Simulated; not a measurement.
# ZnIr: a relaxation, part 2 of 2

The task: find the equilibrium cell of ZnIr.

DFT LDA, scalar-relativistic, plane waves, PAW. Earlier steps stand in the parts before.

## 4. Relaxing cell and atoms

Contents of input.yaml:

```yaml
crystal:
  lattice:
    - [2.7489837627, 0.0, 0.0]
    - [-1.3744918814, 2.3806897731, 0.0]
    - [0.0, 0.0, 4.0891467358]
  atoms:
    - { symbol: Zn, position: [0.6666666667, 0.3333333333, 0.5] }
    - { symbol: Ir, position: [0.0, 0.0, 0.0] }
basis:
  ecutwfc: 420
kpoints:
  mp_grid: { grid: [18, 18, 10] }
hamiltonian:
  xc: lda
scf:
  occupations: { method: gaussian, width: 0.1 }
output:
  forces: true
  stress: true
  eigenvalues: true
relax:
  adjacent_minimum: "off"
  f_tol: 0.005
  max_steps: 80
  cell: { stress_tol: 0.05 }
```

The program printed:

```text
Warning: RAYON_NUM_THREADS=1 ignored (pool sized by the plan → 1); use --threads N
Engine: dft, x86_64-unknown-linux-gnu
Pseudopotentials: kind: paw
Pseudopotential: Zn, paw, valence charge 12, recommended cutoff 420 eV (normal), Zn.paw
Pseudopotential: Ir, paw, valence charge 17, recommended cutoff 420 eV (normal), Ir.paw
Functional definition: SPW92
  exchange = slater_x
  correlation = pw_c
Crystal: 2 atoms, lattice volume = 26.761 Å³
Basis set: ecut = 420 eV, 523 PW (Γ)
Bands: 19, of which v1, the nominal top of the filled ones, is band 15 counted from 1 (14 counted from 0)
Symmetry: 12 space group operations
Space group: P-6m2 (ITA 187), of the structure as read, at distance tolerance 3.0e-5 Å
k-points: 222 of 3240 (time reversal used)
Non-local potential: Zn, projectors of the file, l = 0: 2, l = 1: 2, l = 2: 3, l = 3: 1
Non-local potential: Ir, projectors of the file, l = 0: 3, l = 1: 2, l = 2: 2, l = 3: 1
PAW form: soft (Blöchl's): semilocal exchange-correlation on the pseudo side does not see the compensation charge
PAW frozen core: Zn, regenerated for the run's functional, and the local potential with it (the file was generated under x = pbe(κ = 0.804, μ = 0.2195149727645171), c = pbe(β = 0.06672455060314922))
PAW frozen core: Ir, regenerated for the run's functional, and the local potential with it (the file was generated under x = pbe(κ = 0.804, μ = 0.2195149727645171), c = pbe(β = 0.06672455060314922))
PAW one-centre angular grid: Zn, 590 points (default); XC on 64 Gauss nodes
PAW one-centre angular grid: Ir, 590 points (default); XC on 64 Gauss nodes
Initial density: superposition of atomic densities (neutral atoms: chi_scale 0, normalization atom), corrected by the library's trained network
Initial wavefunctions: pseudopotential atomic-orbital guess
Functional: x = slater, c = lda
SCF iter   1: F=—  HF=-14910.003958 eV  |F-HF|=—  |Δ(HF+E_count)|=         —  Δρ=6.48e-3  dr2=8.41e-3  ethr=1.77e-3  ⟨swp⟩=5.0  Hψ=18079  notcnv=0
preconditioner: auto → none  [metal: Δε(μ)=0.010 eV  Ē_g=11.966 eV  σ=0.100 eV  W_gap=0.06  n_scr=8 (ndim 8)  ℏωp=32.9 eV  f_vac=0.000  D(μ)=1.26/eV (n_scr^D=8)  sad-step TF]
SCF iter   2: F=—  HF=-14910.003910 eV  |F-HF|=—  |Δ(HF+E_count)|=   4.78e-5  Δρ=3.91e-3  dr2=5.76e-3  ethr=2.90e-5  ⟨swp⟩=2.4  Hψ=7561  notcnv=0
SCF iter   3: F=—  HF=-14910.002903 eV  |F-HF|=—  |Δ(HF+E_count)|=   1.01e-3  Δρ=1.39e-3  dr2=2.22e-4  ethr=1.99e-5  ⟨swp⟩=2.1  Hψ=5012  notcnv=0
SCF iter   4: F=—  HF=-14910.002842 eV  |F-HF|=—  |Δ(HF+E_count)|=   6.07e-5  Δρ=2.51e-4  dr2=5.83e-6  ethr=7.67e-7  ⟨swp⟩=2.1  Hψ=6021  notcnv=0
SCF iter   5: F=—  HF=-14910.002841 eV  |F-HF|=—  |Δ(HF+E_count)|=   1.30e-6  Δρ=5.35e-5  dr2=3.29e-7  ethr=2.01e-8  ⟨swp⟩=2.7  Hψ=7483  notcnv=0
SCF iter   6: F=-14910.002841 eV  HF=-14910.002841 eV  |F-HF|=8.80e-10  |Δ(HF+E_count)|=   5.55e-8  Δρ=6.15e-6  dr2=5.13e-9  ethr=3.45e-10  ⟨swp⟩=5.7  Hψ=16985  notcnv=0
SCF 1 converged in 6 iterations: F = -14910.002841 eV  dr2 = 5.13e-9
relax step   1: F+E_penalty+E_count = -14910.00284123 eV  Δ(F+E_penalty+E_count) = +0.000e0 eV  max|allowed force component| = 2.313e-17 eV/Å  Δτ_max = 0.0000 Å  P = -0.238 GPa  Ω = 26.761 Å³  (6 SCF iters, dr2 threshold 1.00e-7 eV, accepted)
Crystal: 2 atoms, lattice volume = 26.686 Å³
Initial density: handed on by an earlier stage of this run
Initial wavefunctions: those handed on with the density
iter 1 solved again at ethr=2.62e-7 eV; its pass at ethr=3.10e-3 eV (dr2=7.60e-5 eV) is discarded
SCF iter   1: F=—  HF=-14910.003429 eV  |F-HF|=—  |Δ(HF+E_count)|=         —  Δρ=4.08e-4  dr2=3.06e-5  ethr=2.62e-7  ⟨swp⟩=3.3  Hψ=24883  notcnv=0
preconditioner: auto → none  [metal: Δε(μ)=0.010 eV  Ē_g=12.003 eV  σ=0.100 eV  W_gap=0.06  n_scr=8 (ndim 8)  ℏωp=32.9 eV  f_vac=0.000  D(μ)=1.27/eV (n_scr^D=8)]
SCF iter   2: F=—  HF=-14910.003423 eV  |F-HF|=—  |Δ(HF+E_count)|=   6.14e-6  Δρ=1.78e-4  dr2=3.70e-6  ethr=1.06e-7  ⟨swp⟩=1.1  Hψ=4410  notcnv=0
SCF iter   3: F=—  HF=-14910.003422 eV  |F-HF|=—  |Δ(HF+E_count)|=   5.88e-7  Δρ=4.26e-5  dr2=2.15e-7  ethr=1.28e-8  ⟨swp⟩=2.5  Hψ=6305  notcnv=0
iter 4 did not close the SCF: its close was put off for the readings that it lacked (scf_convergence_deferred on its scf_iter line)
SCF iter   4: F=-14910.003422 eV  HF=-14910.003422 eV  |F-HF|=1.19e-8  |Δ(HF+E_count)|=   9.89e-8  Δρ=1.36e-5  dr2=1.61e-8  ethr=7.42e-10  ⟨swp⟩=2.0  Hψ=6143  notcnv=0
iter 5 did not close the SCF: its close was put off for the readings that it lacked (scf_convergence_deferred on its scf_iter line)
SCF iter   5: F=-14910.003422 eV  HF=-14910.003422 eV  |F-HF|=1.09e-10  |Δ(HF+E_count)|=   1.59e-9  Δρ=2.55e-6  dr2=5.33e-10  ethr=5.57e-11  ⟨swp⟩=2.1  Hψ=5687  notcnv=0
SCF iter   6: F=-14910.003422 eV  HF=-14910.003422 eV  |F-HF|=0.00e0  |Δ(HF+E_count)|=  4.55e-11  Δρ=5.70e-7  dr2=2.41e-11  ethr=1.84e-12  ⟨swp⟩=1.2  Hψ=11534  notcnv=0
SCF 2 converged in 6 iterations: F = -14910.003422 eV  dr2 = 2.41e-11
relax step   2: F+E_penalty+E_count = -14910.00342182 eV  Δ(F+E_penalty+E_count) = -5.806e-4 eV  max|allowed force component| = 1.850e-17 eV/Å  Δτ_max = 0.0000 Å  P = +0.445 GPa  Ω = 26.686 Å³  energy of the carried Pulay correction = +4.253e-5 eV  (6 SCF iters, dr2 threshold 2.00e-7 eV, accepted)
Crystal: 2 atoms, lattice volume = 26.788 Å³
iter 1 solved again at ethr=5.59e-8 eV; its pass at ethr=3.10e-3 eV (dr2=1.62e-5 eV) is discarded
SCF iter   1: F=—  HF=-14910.003324 eV  |F-HF|=—  |Δ(HF+E_count)|=         —  Δρ=3.27e-4  dr2=1.75e-5  ethr=5.59e-8  ⟨swp⟩=3.5  Hψ=24548  notcnv=0
preconditioner: auto → none  [metal: Δε(μ)=0.016 eV  Ē_g=11.975 eV  σ=0.100 eV  W_gap=0.09  n_scr=8 (ndim 8)  ℏωp=32.9 eV  f_vac=0.000  D(μ)=1.29/eV (n_scr^D=8)]
SCF iter   2: F=—  HF=-14910.003318 eV  |F-HF|=—  |Δ(HF+E_count)|=   5.57e-6  Δρ=7.66e-5  dr2=7.44e-7  ethr=5.59e-8  ⟨swp⟩=2.0  Hψ=5443  notcnv=0
SCF iter   3: F=—  HF=-14910.003318 eV  |F-HF|=—  |Δ(HF+E_count)|=   5.91e-7  Δρ=5.04e-5  dr2=3.45e-7  ethr=2.57e-9  ⟨swp⟩=2.0  Hψ=6503  notcnv=0
iter 4 did not close the SCF: its close was put off for the readings that it lacked (scf_convergence_deferred on its scf_iter line)
SCF iter   4: F=-14910.003318 eV  HF=-14910.003318 eV  |F-HF|=2.79e-9  |Δ(HF+E_count)|=   9.60e-8  Δρ=8.33e-6  dr2=5.61e-9  ethr=1.19e-9  ⟨swp⟩=2.0  Hψ=5477  notcnv=0
iter 5 did not close the SCF: its close was put off for the readings that it lacked (scf_convergence_deferred on its scf_iter line)
SCF iter   5: F=-14910.003318 eV  HF=-14910.003318 eV  |F-HF|=1.38e-10  |Δ(HF+E_count)|=   3.90e-9  Δρ=2.25e-6  dr2=6.88e-10  ethr=1.93e-11  ⟨swp⟩=2.2  Hψ=6571  notcnv=0
SCF iter   6: F=-14910.003318 eV  HF=-14910.003318 eV  |F-HF|=2.00e-11  |Δ(HF+E_count)|=  3.71e-10  Δρ=4.00e-7  dr2=4.15e-11  ethr=2.37e-12  ⟨swp⟩=1.3  Hψ=12394  notcnv=0
SCF 3 converged in 6 iterations: F = -14910.003318 eV  dr2 = 4.15e-11
relax step   3: F+E_penalty+E_count = -14910.00331774 eV  Δ(F+E_penalty+E_count) = +1.041e-4 eV  max|allowed force component| = 6.476e-17 eV/Å  Δτ_max = 0.0000 Å  P = -0.530 GPa  Ω = 26.788 Å³  energy of the carried Pulay correction = -9.727e-6 eV  (6 SCF iters, dr2 threshold 2.00e-7 eV, rejected (line search))
Crystal: 2 atoms, lattice volume = 26.732 Å³
iter 1 solved again at ethr=1.88e-8 eV; its pass at ethr=3.10e-3 eV (dr2=5.46e-6 eV) is discarded
SCF iter   1: F=—  HF=-14910.003468 eV  |F-HF|=—  |Δ(HF+E_count)|=         —  Δρ=1.89e-4  dr2=5.92e-6  ethr=1.88e-8  ⟨swp⟩=3.4  Hψ=24379  notcnv=0
preconditioner: auto → none  [metal: Δε(μ)=0.010 eV  Ē_g=11.986 eV  σ=0.100 eV  W_gap=0.06  n_scr=8 (ndim 8)  ℏωp=32.9 eV  f_vac=0.000  D(μ)=1.27/eV (n_scr^D=8)]
SCF iter   2: F=—  HF=-14910.003467 eV  |F-HF|=—  |Δ(HF+E_count)|=   1.30e-6  Δρ=4.67e-5  dr2=2.80e-7  ethr=1.88e-8  ⟨swp⟩=2.0  Hψ=5436  notcnv=0
SCF iter   3: F=—  HF=-14910.003466 eV  |F-HF|=—  |Δ(HF+E_count)|=   7.92e-7  Δρ=3.02e-5  dr2=1.24e-7  ethr=9.65e-10  ⟨swp⟩=2.0  Hψ=6446  notcnv=0
SCF iter   4: F=—  HF=-14910.003466 eV  |F-HF|=—  |Δ(HF+E_count)|=   3.68e-8  Δρ=5.21e-6  dr2=2.04e-9  ethr=4.28e-10  ⟨swp⟩=2.0  Hψ=5638  notcnv=0
SCF iter   5: F=—  HF=-14910.003466 eV  |F-HF|=—  |Δ(HF+E_count)|=   1.28e-9  Δρ=1.32e-6  dr2=2.42e-10  ethr=7.02e-12  ⟨swp⟩=2.2  Hψ=6508  notcnv=0
SCF iter   6: F=-14910.003466 eV  HF=-14910.003466 eV  |F-HF|=9.09e-12  |Δ(HF+E_count)|=  1.11e-10  Δρ=2.27e-7  dr2=1.30e-11  ethr=1.00e-12  ⟨swp⟩=4.0  Hψ=21396  notcnv=0
SCF 4 converged in 6 iterations: F = -14910.003466 eV  dr2 = 1.30e-11
relax step   4: F+E_penalty+E_count = -14910.00346618 eV  Δ(F+E_penalty+E_count) = -4.435e-5 eV  max|allowed force component| = 1.203e-16 eV/Å  Δτ_max = 0.0000 Å  P = -0.002 GPa  Ω = 26.732 Å³  energy of the carried Pulay correction = +1.846e-5 eV  (6 SCF iters, accepted)
Initial wavefunctions: pseudopotential atomic-orbital guess (no wavefunctions were taken with the density)
iter 1 solved again at ethr=6.22e-8 eV; its pass at ethr=3.10e-3 eV (dr2=1.80e-5 eV) is discarded
SCF iter   1: F=—  HF=-14910.003454 eV  |F-HF|=—  |Δ(HF+E_count)|=         —  Δρ=8.03e-6  dr2=2.42e-9  ethr=6.22e-8  ⟨swp⟩=3.0  Hψ=29809  notcnv=0
eigensolver tolerance schedule: the retry pair's looser diagonalisation over-reported the residual by 7469.48 of it (diagonalisation noise at 0.18 of the residual, at the tolerance the schedule requests for it); recorded, not acted on — ethr = c·dr2/N_el stays at c = 1.0e-1
preconditioner: auto → none  [metal: Δε(μ)=0.010 eV  Ē_g=11.988 eV  σ=0.100 eV  W_gap=0.06  n_scr=8 (ndim 8)  ℏωp=32.9 eV  f_vac=0.000  D(μ)=1.27/eV (n_scr^D=8)]
SCF iter   2: F=—  HF=-14910.003453 eV  |F-HF|=—  |Δ(HF+E_count)|=   1.29e-6  Δρ=3.67e-6  dr2=4.59e-10  ethr=8.33e-12  ⟨swp⟩=2.6  Hψ=7961  notcnv=0
SCF iter   3: F=—  HF=-14910.003453 eV  |F-HF|=—  |Δ(HF+E_count)|=  3.60e-10  Δρ=7.47e-7  dr2=3.30e-11  ethr=1.58e-12  ⟨swp⟩=1.8  Hψ=6533  notcnv=0
iter 4 did not close the SCF: its close was put off for the readings that it lacked (scf_convergence_deferred on its scf_iter line)
SCF iter   4: F=-14910.003453 eV  HF=-14910.003453 eV  |F-HF|=0.00e0  |Δ(HF+E_count)|=  7.28e-12  Δρ=1.23e-7  dr2=1.18e-12  ethr=1.00e-12  ⟨swp⟩=1.0  Hψ=4218  notcnv=0
iter 5 did not close the SCF: its close was put off for the readings that it lacked (scf_convergence_deferred on its scf_iter line)
SCF iter   5: F=-14910.003453 eV  HF=-14910.003453 eV  |F-HF|=0.00e0  |Δ(HF+E_count)|=  7.28e-12  Δρ=2.98e-8  dr2=2.13e-13  ethr=1.00e-12  ⟨swp⟩=1.0  Hψ=4218  notcnv=0
iter 6 did not close the SCF: its close was put off for the readings that it lacked (scf_convergence_deferred on its scf_iter line)
SCF iter   6: F=-14910.003453 eV  HF=-14910.003453 eV  |F-HF|=3.64e-12  |Δ(HF+E_count)|=    0.00e0  Δρ=4.31e-9  dr2=4.60e-15  ethr=1.00e-12  ⟨swp⟩=1.0  Hψ=4218  notcnv=0
iter 7 did not close the SCF: its close was put off for the readings that it lacked (scf_convergence_deferred on its scf_iter line)
SCF iter   7: F=-14910.003453 eV  HF=-14910.003453 eV  |F-HF|=1.82e-12  |Δ(HF+E_count)|=  1.82e-12  Δρ=2.21e-9  dr2=1.66e-15  ethr=1.00e-12  ⟨swp⟩=1.0  Hψ=4218  notcnv=0
SCF iter   8: F=-14910.003453 eV  HF=-14910.003453 eV  |F-HF|=0.00e0  |Δ(HF+E_count)|=  5.46e-12  Δρ=6.40e-10  dr2=1.59e-16  ethr=1.00e-12  ⟨swp⟩=2.0  Hψ=11529  notcnv=0
SCF 5 converged in 8 iterations: F = -14910.003453 eV  dr2 = 1.59e-16
relax step   5: F+E_penalty+E_count = -14910.00345285 eV  Δ(F+E_penalty+E_count) = +1.333e-5 eV  max|allowed force component| = 9.252e-17 eV/Å  Δτ_max = 0.0000 Å  P = -0.003 GPa  Ω = 26.732 Å³  stress off target by 3.27e-3 GPa  SCF on the basis re-selected at this cell (its energy is not comparable with the rows above)  (8 SCF iters)
basis re-selected at this cell: Δ(F+E_penalty+E_count) = +1.333e-5 eV, ΔP = -0.001 GPa vs the last step (what re-selecting the basis moved, of the pressure what is left beyond the Pulay correction that the steps carried, after the strain that the cell walked since its last selection, with what the two solves' SCF thresholds leave and, on support functions, any second-order correction that the steps lacked; it is no measure of the basis error at this ecutwfc). This SCF's stress stands 3.27e-3 GPa from its target on what of the cell is left free (relax.cell.stress_tol is 5.00e-2 GPa) and its largest allowed force component is 9.25e-17 eV/Å (relax.f_tol is 5.00e-3 eV/Å): within both
SCF converged after 8 iterations
Free energy (F): -14910.003453 eV
Harris-Foulkes:  -14910.003453 eV  (|F-HF|=0.00e0)
Internal energy: -14909.997091 eV  (E = F + TS)
E sigma→0 (E₀):  -14910.000272 eV
Entropy (-TS):   -0.006362 eV (-3.181 meV/atom)
Fermi energy:    19.232816 eV
--- Per-component energies (eV) ---
  E_band       = -30.028481
  E_kinetic    = 758.713696
  E_local      = -2554.583922  (includes V_loc(G=0)·N_el)
  E_nonlocal   = 694.500455
  E_hartree    = 1029.753973
  E_xc         = -404.146083
  E_vxc        = -356.171657  (∫ρ·V_xc dr)
  E_paw        = -10707.082223  (= ΣΔE_a)
  E_vpaw       = -631.994707  (= ΣTr[D̂ρ^β])
  E_aug_tail   = -0.000293  (compensation charges beyond the density's cutoff)
  E_ewald      = -3729.121438
  E_core_change = 1.968743  (= ΣΔE_core)
  E_smearing   = -0.006362  (= −TS)
  E_closure    = 0.000000  (closes the sum)
  Σ components = -14910.003453   (vs F -14910.003453, Δ=0.00e0)
--- Forces (eV/Å), atoms counted from 1 ---
  atom   1  Zn     0.00000000    -0.00000000     0.00000000
  atom   2  Ir     0.00000000     0.00000000     0.00000000
  max |Σ_I F_I| component: 3.70e-17 eV/Å
--- Stress (GPa, compression-positive) ---
       -0.003268      -0.000000       0.000000
       -0.000000      -0.003268       0.000000
        0.000000       0.000000      -0.003232
  P = ⅓ Tr σ = -0.0033 GPa (-0.033 kbar)
--- Band table (eV; the first three rows and the last of 222) ---
  k-point 0: bands = ["-72.7547", "-29.4142", "-29.4016", "-29.4016", "8.3591", "11.1087", "11.9720", "11.9720", "12.3219", "12.3219", "14.0992", "16.4563", "16.4563", "18.4950", "19.1981", "19.1981", "25.0682", "33.7996", "36.1506"]
  k-point 1: bands = ["-72.7547", "-29.4147", "-29.4016", "-29.4016", "8.4722", "11.1222", "11.9658", "11.9658", "12.3203", "12.3203", "14.0124", "16.4731", "16.4731", "18.0752", "19.1905", "19.1905", "25.6731", "33.7927", "36.1539"]
  k-point 2: bands = ["-72.7547", "-29.4160", "-29.4016", "-29.4016", "8.8050", "11.1539", "11.9512", "11.9512", "12.3143", "12.3143", "13.7318", "16.5184", "16.5184", "17.2033", "19.1694", "19.1694", "27.1146", "33.7838", "36.0790"]
  k-point 221: bands = ["-72.7110", "-29.7909", "-29.7872", "-29.3301", "11.6174", "11.8548", "11.8605", "11.9280", "11.9703", "15.1449", "15.1676", "15.5264", "16.2575", "18.3901", "20.5821", "24.4617", "24.9740", "25.5149", "25.8214"]
--- Relaxed structure (4 steps of the walk, 3 accepted, 1 SCFs on fresh bases) ---
  F+E_penalty+E_count = -14910.00345285 eV   max|allowed force component| = 9.252e-17 eV/Å   (the final SCF, on the basis selected at the relaxed cell)
  cell:  # Å, volume = 26.7325 Å³
    - [2.741828490300211, 2.879236934807829e-11, 0.0]
    - [-1.3709142451750405, 2.3744931254055217, 0.0]
    - [0.0, 0.0, 4.106085778095986]
  atoms:
    - { symbol: Zn, position: [0.6666666666666666, 0.33333333333333337, 0.49999999999999994] }
    - { symbol: Ir, position: [-3.700743415524894e-17, -3.2359192142491626e-34, 0.0] }
```

Wall time 43 s (1 thread of an x86-64 CPU, shared host); peak memory 0.49 GiB.

Step by step:

```
step  energy from step 1 (eV/cell)  largest force component (eV/Å)  pressure (GPa)  volume (Å³)
   1                        0.0000                          0.0000           -0.24        26.76
   2                       -0.0006                          0.0000            0.44        26.69
   3                       -0.0005                          0.0000           -0.53        26.79
   4                       -0.0006                          0.0000            0.00        26.73
   5                       -0.0006                          0.0000            0.00        26.73
```

Step 1 is the start. Step 5 repeats the geometry before it on a plane-wave basis chosen anew for that cell, so its energy need not be comparable with the rows above.

|  | before | after | change |
| --- | --- | --- | --- |
| a (Å) | 2.749 | 2.742 | -0.3 % |
| b (Å) | 2.749 | 2.742 | -0.3 % |
| c (Å) | 4.089 | 4.106 | +0.4 % |
| volume (Å³/atom) | 13.38 | 13.37 | -0.1 % |
| shortest distance (Å) | 2.588 | 2.592 | +0.2 % |
| space group (0.01 Å) | P-6m2 | P-6m2 | same |

The run keeps the 12 symmetry operations of the start, so it could not have lowered the symmetry.

## 5. Summary of results

This closing draws on all 2 parts. Changes of volume or cell count from the first structure of part 1.

| quantity | value |
| --- | --- |
| relaxed cell | a = 2.742 Å, b = 2.742 Å, c = 4.106 Å, α = 90.00°, β = 90.00°, γ = 120.00° |
| space group (0.01 Å) | P-6m2 (No. 187) |
| volume | 13.37 Å³/atom |
| formation energy (elements from runs with the same settings, not shown) | -0.17 eV/atom |
| gap on the mesh | none (metal) |

Relaxation lowered the volume by 3.9 %. Spin-orbit coupling is left out for Ir.
